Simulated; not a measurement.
# AlSn (P-6m2): cell relaxations under several functionals

Wanted for AlSn (P-6m2): cell relaxations under several functionals.

Computed with an electronic-structure code, driven from Python. The levels of theory stand in the script.

## Step 1: Starting point

It takes space group P-6m2 (No. 187, hexagonal). The conventional cell has a = 4.198 Å, b = 4.198 Å, c = 3.307 Å, α = 90.00°, β = 90.00°, γ = 120.00°. Al (site symmetry -6m2) is surrounded by 6 Sn at 2.93 Å and 2 Al at 3.31 Å. Sn (site symmetry -6m2) has 6 Al at 2.93 Å and 2 Sn at 3.31 Å in its first shell of neighbours.

No structure file is read: the coordinates are typed or built in the script.

## Step 2: Script

The input, alsn.py:

```python
'''Relaxed cell of AlSn under several functionals.'''

import dft
import numpy as np

def edges_and_angles(cell):
    cell = np.asarray(cell)
    a, b, c = np.linalg.norm(cell, axis=1)
    cosines = cell[1] @ cell[2] / (b * c), cell[0] @ cell[2] / (a * c), cell[0] @ cell[1] / (a * b)
    return (a, b, c, *np.degrees(np.arccos(cosines)))

alsn = (
    dft.Lattice.from_parameters(4.19810562, 4.19810562, 3.306847, alpha=90, beta=90, gamma=120)
    .space_group(187)
    .atom('Al', (0.0, 0.0, 0.0))
    .atom('Sn', (1 / 3, 2 / 3, 0.5))
)

base = (
    alsn.calculation()
    .basis(450)
    .kpoints(8, 8, 9)
    .occupations('Marzari-Vanderbilt', width=100 * dft.meV)
    .relax(cell=True, force_tolerance=0.03, max_steps=40)
)

levels = [('pbesol', 'none'), ('r2scan', 'rvv10'), ('lda', 'none')]
print('level            a       b       c    alpha   beta  gamma  V/atom  steps')
for name, dispersion in levels:
    seen = []
    run = base.functional(name, dispersion=dispersion).session().plan()
    res = run.execute(on_event=lambda e: seen.append(e) if e['event'] == 'relax_step' else None)
    cell = res.lattice.cell_ang
    label = name if dispersion == 'none' else f'{name}+{dispersion}'
    print('{:13s} {:7.4f} {:7.4f} {:7.4f} {:6.2f} {:6.2f} {:6.2f}'.format(label, *edges_and_angles(cell)), f'{abs(np.linalg.det(cell)) / len(res.lattice.sites):7.3f} {len(seen):5d}')
```

## Step 3: What the engine is handed

The engine receives this input (first run):

```yaml
crystal:
  lattice:
    a: 4.19810562
    b: 4.19810562
    c: 3.306847
    alpha: 90.0
    beta: 90.0
    gamma: 120.0
  space_group: 187
  atoms:
    - { symbol: Al, position: [0.0, 0.0, 0.0] }
    - { symbol: Sn, position: [0.3333333333333333, 0.6666666666666666, 0.5] }
basis:
  ecutwfc: 450.0
kpoints:
  mp_grid:
    grid: [8, 8, 9]
hamiltonian:
  xc: pbesol
  dispersion: none
scf:
  occupations:
    method: cold
    width: 0.1
relax:
  f_tol: 0.03
  max_steps: 40
  cell: {}
```

## Step 4: The run

Started as:

```bash
$ python alsn.py
```

Log:

```text
level            a       b       c    alpha   beta  gamma  V/atom  steps
pbesol         4.1929  4.1929  3.1913  90.00  90.00 120.00  24.294     5
DeckWarning: basis.ecutwfc = 450 eV is below the records' recommended 500 eV, and the density's cutoff is lower with it unless basis.ecutrho_ratio is high enough to keep the records' density cutoff: compare with a run at a higher cutoff
r2scan+rvv10   4.2118  4.2118  3.1666  90.00  90.00 120.00  24.324     6
lda            4.1570  4.1570  3.1667  90.00  90.00 120.00  23.695     5
```

(Warnings from the package without file and line.)

It took 84 s on 1 thread of Arm Neoverse V1, shared host; peak memory 0.62 GiB.

## Step 5: What changed from run to run

The engine's inputs for the other runs:

Run 2, against run 1:

```diff
@@ -19,2 +19,2 @@
-  xc: pbesol
-  dispersion: none
+  xc: r2scan
+  dispersion: rvv10
```

Run 3, against run 1:

```diff
@@ -19 +19 @@
-  xc: pbesol
+  xc: lda
```

## Step 6: The engine's runs

The 3 runs, in the order started:

```
run  functional  dispersion  energy (eV/atom)  final volume (Å³/atom)  pressure (GPa)  SCF cycles in all  CPU time (s)
  1      pbesol        none        -3236.9691                   24.29           -0.01                 24            16
  2      r2scan       rvv10        -3288.0933                   24.32            0.01                 29            52
  3         lda        none        -3196.0235                   23.70           -0.01                 22            15
```

Energies are free energies F = E - TS of the smeared occupations. Totals hang on method, basis and potentials, so only like runs compare.

## Step 7: How the relaxation of run 1 went

Relaxation path:

| step | E - E(step 1) (eV/cell) | largest force component (eV/Å) | pressure (GPa) | volume (Å³) |
| --- | --- | --- | --- | --- |
| 1 | 0.0000 | 0.0000 | -2.15 | 50.47 |
| 2 | -0.0214 | 0.0000 | 0.87 | 47.83 |
| 3 | -0.0235 | 0.0000 | -0.01 | 48.59 |
| 4 | -0.0235 | 0.0000 | 0.00 | 48.59 |
| 5 | -0.0234 | 0.0000 | -0.01 | 48.59 |

Step 1 is the start. Step 5 repeats the geometry before it on a plane-wave basis chosen anew for that cell, so its energy need not be comparable with the rows above.

|  | before | after | change |
| --- | --- | --- | --- |
| a (Å) | 4.198 | 4.193 | -0.1 % |
| b (Å) | 4.198 | 4.193 | -0.1 % |
| c (Å) | 3.307 | 3.191 | -3.5 % |
| volume (Å³/atom) | 25.24 | 24.29 | -3.7 % |
| shortest distance (Å) | 2.934 | 2.899 | -1.2 % |
| space group (0.01 Å) | P-6m2 | P-6m2 | same |

Forces and stress were held to the start's 12 operations: a distortion of lower symmetry was not tested.

## Step 8: How the relaxation of run 3 went

The steps of the relaxation:

| step | E - E(step 1) (eV/cell) | largest force component (eV/Å) | pressure (GPa) | volume (Å³) |
| --- | --- | --- | --- | --- |
| 1 | 0.0000 | 0.0000 | -3.31 | 50.47 |
| 2 | -0.0417 | 0.0000 | 1.24 | 46.41 |
| 3 | -0.0453 | 0.0000 | -0.11 | 47.48 |
| 4 | -0.0453 | 0.0000 | 0.00 | 47.39 |
| 5 | -0.0451 | 0.0000 | -0.01 | 47.39 |

Step 1 is the start. Step 5 repeats the geometry before it on a plane-wave basis chosen anew for that cell, so its energy need not be comparable with the rows above.

|  | before | after | change |
| --- | --- | --- | --- |
| a (Å) | 4.198 | 4.157 | -1.0 % |
| b (Å) | 4.198 | 4.157 | -1.0 % |
| c (Å) | 3.307 | 3.167 | -4.2 % |
| volume (Å³/atom) | 25.24 | 23.70 | -6.1 % |
| shortest distance (Å) | 2.934 | 2.875 | -2.0 % |
| space group (0.01 Å) | P-6m2 | P-6m2 | same |

The run keeps the 12 symmetry operations of the start, so it could not have lowered the symmetry.

## Step 9: Results

| quantity | value |
| --- | --- |
| runs compared | 3 |
| AlSn (run 1): relaxed volume, space group | 24.29 Å³/atom, P-6m2 |
| AlSn (run 2): relaxed volume, space group | 24.32 Å³/atom, P-6m2 |
| AlSn (run 3): relaxed volume, space group | 23.70 Å³/atom, P-6m2 |

Run 2 has a cutoff under the recommended one, so what rests on it isn't a property of the system. From smallest to largest: LDA (23.70 Å³ an atom, -6.1 % against the start), PBEsol (24.29 Å³ an atom, -3.7 % against the start) and r2SCAN+RVV10 (24.32 Å³ an atom, -3.6 % against the start). The spread is 2.7 % in volume. In run 1, the volume shrank by 3.7 % over 3 moves, and the space group stayed P-6m2. In run 3, over 3 moves the cell shrank by 6.1 % in volume, and the space group stayed P-6m2. Notes:
- The cutoff lies under the one recommended for these potentials in some of the runs.
- Forces vanish by symmetry, so the ions can't move, and the end may be a saddle.
- The mesh is modest for a metal, so energies can be off by several to tens of meV an atom and pressures by half a GPa or more; differences at equal mesh fare better.
- This cell is a computed structure, which may not be the phase found in nature.
